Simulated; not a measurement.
# HfN (P6_3/mmc): projected density of states

Wanted for HfN (P6_3/mmc): a projected density of states.

Computed with an electronic-structure code, driven from Python. Level of theory: DFT r2SCAN, plane waves, PAW.

## (1) Starting point

The structure is hexagonal, space group P6_3/mmc (No. 194). The conventional cell has a = 3.134 Å, b = 3.134 Å, c = 5.417 Å, α = 90.00°, β = 90.00°, γ = 120.00°. Around Hf (site symmetry -6m2) lie 6 N at 2.26 Å. N (site symmetry -3m) is surrounded by 6 Hf at 2.26 Å.

Input file hfn.xyz:

```xyz
4
Lattice="3.13390802 0.0 0.0 -1.56695401 2.71404396 0.0 0.0 0.0 5.41676772" Properties=species:S:1:pos:R:3 pbc="T T T"
Hf    1.56695403    0.90468131    4.06257579
Hf   -0.00000002    1.80936265    1.35419193
N     0.00000000    0.00000000    0.00000000
N     0.00000000    0.00000000    2.70838386
```

## (2) The code

hfn_pdos.py reads:

```python
'''Which atoms and shells make the states of HfN.'''

import sys

import dft as az
import matplotlib.pyplot as plt
import numpy as np

hfn = az.Crystal.from_extxyz('hfn.xyz')

model = (
    hfn.calculation()
    .initial_density(normalization='cell')
    .kpoints(10, 10, 5, center='monkhorst-pack')
    .functional(az.Functional.R2SCAN)
    .scf(self_checks='high')
    .occupations('Marzari-Vanderbilt', width=0.1)
    .scf(extra_bands=14)
    .density_of_states(projected=True, energy_step=0.1)  # states per eV and cell
)
try:
    out = model.run(threads=1)
except az.NonConvergedError as error:
    sys.exit(f'no convergence: {error}')
except az.RefusalError as error:
    sys.exit(f'input refused: {error}')
rep = out.report

dos = out.density_of_states()
energy = np.asarray(dos.energies_ev) - dos.fermi_ev
curves = {}
for site in out.projected_density_of_states().sites:
    for shell in site.shells:
        weight = sum(np.sum(curve.g_bin_mean_per_ev, axis=0) for curve in shell.curves)
        name = f'{site.species} {shell.label}'
        curves[name] = curves.get(name, 0) + weight

window = (energy > -6) & (energy < 6)
fig, ax = plt.subplots(figsize=(5.5, 3.5))
for name, g in curves.items():
    if g[window].max() > 0.05:
        ax.plot(energy[window], g[window], label=name, lw=1)
        print(f'{name:8s} peak {g[window].max():7.3f} states/eV at {energy[window][g[window].argmax()]:6.2f} eV')
ax.set(xlabel='E - E_F (eV)', ylabel='states/eV')
ax.legend(fontsize=7)
fig.tight_layout()
fig.savefig('pdos.png', dpi=100)
```

## (3) The calls as engine input

The engine receives this input:

```yaml
crystal:
  lattice:
    - [3.13390802, 0.0, 0.0]
    - [-1.56695401, 2.71404396, 0.0]
    - [0.0, 0.0, 5.41676772]
  atoms:
    - { symbol: Hf, position: [0.6666666712062056, 0.3333333296487946, 0.75] }
    - { symbol: Hf, position: [0.3333333287937944, 0.6666666703512053, 0.25] }
    - { symbol: "N", position: [0.0, 0.0, 0.0] }
    - { symbol: "N", position: [0.0, 0.0, 0.5] }
kpoints:
  mp_grid:
    grid: [10, 10, 5]
    shift: [0.5, 0.5, 0.0]
hamiltonian:
  xc: r2scan
scf:
  n_extra_bands: 14
  self_checks: high
  occupations:
    method: cold
    width: 0.1
  initial_density:
    normalization: cell
output:
  dos:
    de: 0.1
    projected: true
```

## (4) Running it

Launch:

```console
> python hfn_pdos.py
```

Log:

```text
DeckWarning: basis.ecutwfc = 500 eV, auto-derived from the records' recommended cutoffs: set by Hf (their level for a meta-GGA)
DeckWarning: crystal.symmetry: narrowed to the stabiliser of the k-point mesh — unitary ops 24 → 8; excluded 16 operations that carry a point of the 10×10×5 mesh (shift [0.5, 0.5, 0]) off the mesh (the run samples exactly the mesh kpoints.mp_grid names, as under crystal.symmetry.detect: false, and its converged state [...]
Hf 6S    peak   0.204 states/eV at   5.62 eV
Hf 5P    peak   0.089 states/eV at  -4.68 eV
Hf 5D    peak   4.501 states/eV at   5.62 eV
N 2S     peak   0.544 states/eV at   5.62 eV
N 2P     peak   3.959 states/eV at  -4.68 eV
```

(Warnings from the package without file and line, shortened.)

It took 24 s on 1 thread of Arm Neoverse V2, shared host; peak memory 0.59 GiB.

## (5) Size and end state of the run

The report of the run holds:

| item | value |
| --- | --- |
| SCF cycles in all | 9 |
| k-points solved | 90 |
| plane waves | 1159 |
| bands | 45 |
| valence electrons | 62 |
| free energy (eV) | -32243.20216 |
| Fermi level (eV) | 23.610 |
| lowest empty less highest filled level on the mesh, by band count (eV) | -1.675 |

## (6) Density of states

From dos.tsv among the run's results, states per cell in windows of 2 eV from the Fermi level (on a coarse mesh the curve is spiky, and it ends where the bands solved end):

```
from  to  states
 -10  -8    0.30
  -8  -6    4.59
  -6  -4    6.08
  -4  -2    1.30
  -2   0    1.65
   0   2    2.26
   2   4    4.17
   4   6    7.48
   6   8    4.97
```

## (7) Summary of results

```
       quantity                                value
    free energy  -32243.2022 eV (-8060.8005 eV/atom)
gap on the mesh                                 none
```

In words: The mesh shows no gap. No spin polarisation was allowed. The mesh is modest for a metal, so energies can be off by several to tens of meV an atom and pressures by half a GPa or more; differences at equal mesh fare better. Peaks are the largest values inside the energy window taken; deeper bands lie outside it. Spin-orbit coupling, which matters for elements this heavy, is left out. This cell is a computed structure, which may not be the phase found in nature. Curves are summed over the cell's atoms. Only shells that the potentials hold have channels, so projections don't add up to the total, least of all where a shell is missing (p of most metals); heights and places of peaks move with the mesh. The density of states is complete only as far up as bands were computed.
